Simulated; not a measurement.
# YbNi2 (Fd-3m): magnetic orders compared

Which of a few magnetic orders of YbNi2 (Fd-3m) is lowest at one geometry?

Program: an electronic-structure code. Level of theory: DFT PBE+U (U_eff = 6 eV on Yb 4f), scalar-relativistic, plane waves, PAW. These are calculated values, not measurements.

### Step 1. The starting structure

Symmetry: Fd-3m, No. 227, cubic system. Conventional cell: a = 7.206 Å, b = 7.206 Å, c = 7.206 Å, α = 90.00°, β = 90.00°, γ = 90.00°. Yb (site symmetry -43m) is surrounded by 12 Ni at 2.99 Å and 4 Yb at 3.12 Å. Ni (site symmetry -3m) has 6 Ni at 2.55 Å as nearest neighbours.

Structure file:

```cif
data_structure
_symmetry_space_group_name_H-M 'Fd-3m:1'
_symmetry_Int_Tables_number 227
_cell_length_a 7.2062
_cell_length_b 7.2062
_cell_length_c 7.2062
_cell_angle_alpha 90.000
_cell_angle_beta 90.000
_cell_angle_gamma 90.000
_cell_volume 374.22
loop_
_atom_site_label
_atom_site_type_symbol
_atom_site_symmetry_multiplicity
_atom_site_Wyckoff_symbol
_atom_site_fract_x
_atom_site_fract_y
_atom_site_fract_z
_atom_site_occupancy
Yb1 Yb 8 b 0.00000 0.00000 0.50000 1
Ni1 Ni 16 c 0.12500 0.12500 0.12500 1
```

This cell comes from an earlier session at PBE+U (U_eff = 6 eV on Yb 4f): 15.592 Å³/atom at 0.12 GPa, on a 4×4×4 mesh.

### Step 2. Ferrimagnetic, in the cell as typed

The input, input.yaml:

```yaml
crystal:
  lattice:
    - [0.0, 3.6031197239, 3.6031197239]
    - [3.6031197239, 0.0, 3.6031197239]
    - [3.6031197239, 3.6031197239, 0.0]
  atoms:
    - { symbol: Yb, position: [0.0, 0.0, 0.0] }
    - { symbol: Yb, position: [0.25, 0.25, 0.25] }
    - { symbol: Ni, position: [0.625, 0.625, 0.625], spin: 0.8 }
    - { symbol: Ni, position: [0.125, 0.625, 0.625], spin: 0.8 }
    - { symbol: Ni, position: [0.625, 0.625, 0.125], spin: 0.8 }
    - { symbol: Ni, position: [0.625, 0.125, 0.625], spin: -0.8 }
basis:
  ecutwfc: 300
  ecutrho_ratio: 4
kpoints:
  mp_grid: { grid: [4, 4, 4] }
hamiltonian:
  xc: pbe
  hubbard: { sites: [{ species: Yb, l: f, u_eff: 6.0 }] }
scf:
  occupations: { method: gaussian, width: 0.05 }
output:
  forces: true
  stress: true
  eigenvalues: true
  populations: true
  hubbard: { sites: [{ species: Yb, l: f }] }
magnetization:
  spin_polarized: true
```

The run is started by

```
$ dft run input.yaml --threads 2 --pin off --max-ram 5120MiB --backend cpu --events-out ev --progress --plain --runs-dir out
```

What it wrote (excerpt; [...] marks lines left out):

```text
Warning: basis.ecutwfc = 300 eV is below the records' recommended 420 eV, and the density's cutoff is lower with it unless basis.ecutrho_ratio is high enough to keep the records' density cutoff: compare with a run at a higher cutoff
Warning: basis.ecutrho_ratio = 4 (ecutrho = 1200 eV) is below the records' recommended 1680 eV
Warning: RAYON_NUM_THREADS=2 ignored (pool sized by the plan → 2); use --threads N
Yb: projections on atomic orbitals take those of the free atom [Kr 4d10] 4f14 5s2 5p6 5d0 6s2, of charge +0.00 (hamiltonian.pseudopotentials.projection_atoms); the dataset's partial waves leave at most 1.5e-4 of an orbital's norm unspanned inside its sphere
Ni: projections on atomic orbitals take those of the free atom [Ne] 3s2 3p6 3d8 4s2, of charge +0.00 (hamiltonian.pseudopotentials.projection_atoms); the dataset's partial waves leave at most 1.6e-6 of an orbital's norm unspanned inside its sphere
[...]
Pseudopotentials: kind: paw
Pseudopotential: Yb, paw, valence charge 24, recommended cutoff 420 eV (normal), Yb.paw
Pseudopotential: Ni, paw, valence charge 18, recommended cutoff 420 eV (normal), Ni.paw
Functional definition: PBE
[...]
Crystal: 6 atoms, lattice volume = 93.555 Å³
Basis set: ecut = 300 eV, 1067 PW (Γ), exchange–correlation on 60×60×60 points (8 copies of the dense FFT grid, shifted against one another)
Bands: 74, of which v1, the nominal top of the filled ones, is band 60 counted from 1 (59 counted from 0)
Symmetry: 12 space group operations
Space group: R-3m (ITA 166), of the structure as read, at distance tolerance 4.5e-5 Å
Magnetic group: BNS 166.97 (UNI 1327), of the structure as read, at distance tolerance 4.5e-5 Å
k-points: 13 of 64
[...]
Starting moments: Σ|m| = 3.2 μB on 4 of 6 sites
[...]
WARN: the starting moments were not kept: the SCF closed with an absolute magnetisation of 3.5e-5 μB, where they sum to 3.2 μB in size (4 sites). That is at most 0.1 of that sum. Measured as dr2_m measures the in/out step, that magnetisation stands 7.5e-10 eV from none, at or under the [...]
--- Forces (eV/Å), atoms counted from 1 ---
  atom   1  Yb    -0.00000058     0.00000058    -0.00000058
  atom   2  Yb     0.00000058    -0.00000058     0.00000058
  atom   3  Ni     0.00000000     0.00000000     0.00000000
  atom   4  Ni     0.00000000     0.00000000     0.00000000
  atom   5  Ni     0.00000000     0.00000000    -0.00000000
  atom   6  Ni     0.00000000    -0.00000000     0.00000000
[...]
--- Stress (GPa, compression-positive) ---
        0.122583      -0.000001       0.000001
       -0.000001       0.122583      -0.000001
        0.000001      -0.000001       0.122583
  P = ⅓ Tr σ = 0.1226 GPa (1.226 kbar)
--- Band table (eV; the first three rows and the last of 26) ---
[...]
Occupation matrices written to <dir>
--- Löwdin populations: 6 sites ---
  site symbol       q [e]    m [muB]
     0     Yb     24.5069     0.0000
     1     Yb     24.5069     0.0000
     2     Ni     17.5971     0.0000
     3     Ni     17.5971     0.0000
     4     Ni     17.5971     0.0000
     5     Ni     17.5971     0.0000
  spilling = 0.004982 (of n_electrons = 120.000000)
--- Occupation matrices: 2 shells (run DFT+U table (all-electron-ortho-atomic); ε = 8.41e-5) ---
  Yb0 f_4F: site group Td (-43m)
  Yb0 f_4F up     Tr n = 6.9582  λ = 0.994 0.994 0.994 0.994 0.994 0.994 0.995  [3× z(x2-y2) 0.33 (T1 1.00) T1(1.00) | 3× z3 0.33 (T2 1.00) T2(1.00) | xyz 1.00 (A1 1.00) A1(1.00)]
  Yb0 f_4F dn     Tr n = 6.9582  λ = 0.994 0.994 0.994 0.994 0.994 0.994 0.995  [3× z(x2-y2) 0.33 (T1 1.00) T1(1.00) | 3× z3 0.33 (T2 1.00) T2(1.00) | xyz 1.00 (A1 1.00) A1(1.00)]
  Yb1 f_4F: site group Td (-43m)
  Yb1 f_4F up     Tr n = 6.9582  λ = 0.994 0.994 0.994 0.994 0.994 0.994 0.995  [3× z(x2-y2) 0.33 (T1 1.00) T1(1.00) | 3× z3 0.33 (T2 1.00) T2(1.00) | xyz 1.00 (A1 1.00) A1(1.00)]
  Yb1 f_4F dn     Tr n = 6.9582  λ = 0.994 0.994 0.994 0.994 0.994 0.994 0.995  [3× z(x2-y2) 0.33 (T1 1.00) T1(1.00) | 3× z3 0.33 (T2 1.00) T2(1.00) | xyz 1.00 (A1 1.00) A1(1.00)]
  Tr n, λ and their labels are of the run-group-symmetrised matrices; stabiliser: 96 of 96 elements of G0×{1,Θ} (closed), max defect 1.7e-7 at τ = 1.8e-5
```

Run time: 15 s. Hardware: 2 threads of Intel Xeon Platinum 8559C (Emerald Rapids), shared host; peak memory 0.55 GiB.

Result: volume 15.592 Å³/atom, pressure 0.12 GPa, no gap, no moment left.

In this order, neighbours among magnetic atoms: 3 of 6 parallel, 6 of 12 parallel (shell by shell, nearest first).

### Step 3. Antiferromagnetic, in the cell as typed

input.yaml, as its differences from that of step 2:

```diff
@@ -10,3 +10,3 @@
     - { symbol: Ni, position: [0.125, 0.625, 0.625], spin: 0.8 }
-    - { symbol: Ni, position: [0.625, 0.625, 0.125], spin: 0.8 }
+    - { symbol: Ni, position: [0.625, 0.625, 0.125], spin: -0.8 }
     - { symbol: Ni, position: [0.625, 0.125, 0.625], spin: -0.8 }
```

The run is started by

```
$ dft run input.yaml --threads 2 --pin off --max-ram 5120MiB --backend cpu --events-out ev --progress --plain --runs-dir out
```

What it wrote (excerpt; [...] marks lines left out):

```text
Warning: basis.ecutwfc = 300 eV is below the records' recommended 420 eV, and the density's cutoff is lower with it unless basis.ecutrho_ratio is high enough to keep the records' density cutoff: compare with a run at a higher cutoff
Warning: basis.ecutrho_ratio = 4 (ecutrho = 1200 eV) is below the records' recommended 1680 eV
Warning: RAYON_NUM_THREADS=2 ignored (pool sized by the plan → 2); use --threads N
Yb: projections on atomic orbitals take those of the free atom [Kr 4d10] 4f14 5s2 5p6 5d0 6s2, of charge +0.00 (hamiltonian.pseudopotentials.projection_atoms); the dataset's partial waves leave at most 1.5e-4 of an orbital's norm unspanned inside its sphere
Ni: projections on atomic orbitals take those of the free atom [Ne] 3s2 3p6 3d8 4s2, of charge +0.00 (hamiltonian.pseudopotentials.projection_atoms); the dataset's partial waves leave at most 1.6e-6 of an orbital's norm unspanned inside its sphere
[...]
[... 4 set-up lines as earlier in the session ...]
[...]
Crystal: 6 atoms, lattice volume = 93.555 Å³
[...]
WARN: the starting moments were not kept: the SCF closed with an absolute magnetisation of 4.3e-6 μB, where they sum to 3.2 μB in size (4 sites). That is at most 0.1 of that sum. Measured as dr2_m measures the in/out step, that magnetisation stands 1.1e-11 eV from none, at or under the [...]
Occupation matrices written to <dir>
--- Löwdin populations: 6 sites ---
  site symbol       q [e]    m [muB]
     0     Yb     24.5069     0.0000
     1     Yb     24.5069     0.0000
     2     Ni     17.5971    -0.0000
     3     Ni     17.5971    -0.0000
     4     Ni     17.5971    -0.0000
     5     Ni     17.5971    -0.0000
  spilling = 0.004982 (of n_electrons = 120.000000)
--- Occupation matrices: 2 shells (run DFT+U table (all-electron-ortho-atomic); ε = 2.34e-5) ---
  Yb0 f_4F: site group Td (-43m)
  Yb0 f_4F up     Tr n = 6.9582  λ = 0.994 0.994 0.994 0.994 0.994 0.994 0.995  [3× z(x2-y2) 0.33 (T1 1.00) T1(1.00) | 3× z3 0.33 (T2 1.00) T2(1.00) | xyz 1.00 (A1 1.00) A1(1.00)]
  Yb0 f_4F dn     Tr n = 6.9582  λ = 0.994 0.994 0.994 0.994 0.994 0.994 0.995  [3× z(x2-y2) 0.33 (T1 1.00) T1(1.00) | 3× z3 0.33 (T2 1.00) T2(1.00) | xyz 1.00 (A1 1.00) A1(1.00)]
  Yb1 f_4F: site group Td (-43m)
  Yb1 f_4F up     Tr n = 6.9582  λ = 0.994 0.994 0.994 0.994 0.994 0.994 0.995  [3× z(x2-y2) 0.33 (T1 1.00) T1(1.00) | 3× z3 0.33 (T2 1.00) T2(1.00) | xyz 1.00 (A1 1.00) A1(1.00)]
  Yb1 f_4F dn     Tr n = 6.9582  λ = 0.994 0.994 0.994 0.994 0.994 0.994 0.995  [3× z(x2-y2) 0.33 (T1 1.00) T1(1.00) | 3× z3 0.33 (T2 1.00) T2(1.00) | xyz 1.00 (A1 1.00) A1(1.00)]
  Tr n, λ and their labels are of the run-group-symmetrised matrices; stabiliser: 96 of 96 elements of G0×{1,Θ} (closed), max defect 2.3e-8 at τ = 5.0e-6
```

Wall time 20 s (2 threads of Intel Xeon Platinum 8559C (Emerald Rapids), shared host); peak memory 0.59 GiB.

This gives: volume 15.592 Å³/atom, pressure 0.12 GPa, no gap, no moment left.

In this order, neighbours among magnetic atoms: 2 of 6 parallel, 4 of 12 parallel (shell by shell, nearest first).

### Step 4. Coarse mesh, to find the state of the open shells

The input, input.yaml:

```yaml
crystal:
  lattice:
    - [0.0, 3.6031197239, -3.6031197239]
    - [0.0, 3.6031197239, 3.6031197239]
    - [7.2062394478, 0.0, 0.0]
  atoms:
    - { symbol: Yb, position: [0.0, 0.0, 0.0] }
    - { symbol: Yb, position: [0.0, 0.5, 0.25] }
    - { symbol: Ni, position: [0.0, 1.25, 0.625], spin: 0.8 }
    - { symbol: Ni, position: [0.0, 0.75, 0.625], spin: 0.8 }
    - { symbol: Ni, position: [-0.25, 1.0, 0.375], spin: 0.8 }
    - { symbol: Ni, position: [0.25, 1.0, 0.375], spin: 0.8 }
    - { symbol: Yb, position: [0.5, 0.5, 0.5] }
    - { symbol: Yb, position: [0.5, 1.0, 0.75] }
    - { symbol: Ni, position: [0.5, 1.75, 1.125], spin: 0.8 }
    - { symbol: Ni, position: [0.5, 1.25, 1.125], spin: 0.8 }
    - { symbol: Ni, position: [0.25, 1.5, 0.875], spin: 0.8 }
    - { symbol: Ni, position: [0.75, 1.5, 0.875], spin: 0.8 }
basis:
  ecutwfc: 300
  ecutrho_ratio: 4
kpoints:
  mp_grid: { grid: [3, 3, 2] }
hamiltonian:
  xc: pbe
  hubbard: { sites: [{ species: Yb, l: f, u_eff: 6.0 }] }
scf:
  occupations: { method: gaussian, width: 0.05 }
output:
  forces: true
  stress: true
  eigenvalues: true
  populations: true
  hubbard: { sites: [{ species: Yb, l: f }] }
magnetization:
  spin_polarized: true
```

The run is started by

```
$ dft run input.yaml --threads 2 --pin off --max-ram 5120MiB --backend cpu --events-out ev --progress --plain --runs-dir out
```

What it wrote (excerpt; [...] marks lines left out):

```text
Warning: basis.ecutwfc = 300 eV is below the records' recommended 420 eV, and the density's cutoff is lower with it unless basis.ecutrho_ratio is high enough to keep the records' density cutoff: compare with a run at a higher cutoff
Warning: basis.ecutrho_ratio = 4 (ecutrho = 1200 eV) is below the records' recommended 1680 eV
Warning: RAYON_NUM_THREADS=2 ignored (pool sized by the plan → 2); use --threads N
Yb: projections on atomic orbitals take those of the free atom [Kr 4d10] 4f14 5s2 5p6 5d0 6s2, of charge +0.00 (hamiltonian.pseudopotentials.projection_atoms); the dataset's partial waves leave at most 1.5e-4 of an orbital's norm unspanned inside its sphere
Ni: projections on atomic orbitals take those of the free atom [Ne] 3s2 3p6 3d8 4s2, of charge +0.00 (hamiltonian.pseudopotentials.projection_atoms); the dataset's partial waves leave at most 1.6e-6 of an orbital's norm unspanned inside its sphere
[...]
[... 4 set-up lines as earlier in the session ...]
[...]
WARN: the starting moments were not kept: the SCF closed with an absolute magnetisation of 3.7e-5 μB, where they sum to 6.4 μB in size (8 sites). That is at most 0.1 of that sum. Measured as dr2_m measures the in/out step, that magnetisation stands 3.4e-10 eV from none, at or under the [...]
--- Occupation matrices: 4 shells (run DFT+U table (all-electron-ortho-atomic); ε = 8.87e-4) ---
  Yb0 f_4F: site group Td (-43m); on the run's cell D2d (-42m)
  Yb0 f_4F up     Tr n = 6.9580  λ = 0.993 0.994 0.994 0.994 0.994 0.994 0.995  [7× z3 0.14 (T1 0.43) T1(0.43)/E(0.57)]
  Yb0 f_4F dn     Tr n = 6.9580  λ = 0.993 0.994 0.994 0.994 0.994 0.994 0.995  [7× z3 0.14 (T1 0.43) T1(0.43)/E(0.57)]
  Yb1 f_4F: site group Td (-43m); on the run's cell D2d (-42m)
  Yb1 f_4F up     Tr n = 6.9580  λ = 0.993 0.994 0.994 0.994 0.994 0.994 0.995  [7× z3 0.14 (T1 0.43) T1(0.43)/E(0.57)]
  Yb1 f_4F dn     Tr n = 6.9580  λ = 0.993 0.994 0.994 0.994 0.994 0.994 0.995  [7× z3 0.14 (T1 0.43) T1(0.43)/E(0.57)]
  Yb6 f_4F: site group Td (-43m); on the run's cell D2d (-42m)
  Yb6 f_4F up     Tr n = 6.9580  λ = 0.993 0.994 0.994 0.994 0.994 0.994 0.995  [7× z3 0.14 (T1 0.43) T1(0.43)/E(0.57)]
  Yb6 f_4F dn     Tr n = 6.9580  λ = 0.993 0.994 0.994 0.994 0.994 0.994 0.995  [7× z3 0.14 (T1 0.43) T1(0.43)/E(0.57)]
  Yb7 f_4F: site group Td (-43m); on the run's cell D2d (-42m)
  Yb7 f_4F up     Tr n = 6.9580  λ = 0.993 0.994 0.994 0.994 0.994 0.994 0.995  [7× z3 0.14 (T1 0.43) T1(0.43)/E(0.57)]
  Yb7 f_4F dn     Tr n = 6.9580  λ = 0.993 0.994 0.994 0.994 0.994 0.994 0.995  [7× z3 0.14 (T1 0.43) T1(0.43)/E(0.57)]
  Tr n, λ and their labels are of the run-group-symmetrised matrices; stabiliser: 64 of 64 elements of G0×{1,Θ} (closed), max defect 3.7e-8 at τ = 1.9e-4
```

Run time: 25 s. Hardware: 2 threads of Intel Xeon Platinum 8559C (Emerald Rapids), shared host; peak memory 0.69 GiB.

This gives: volume 15.592 Å³/atom, pressure 0.28 GPa, metallic, no moment left.

[end of part 1 of 2]
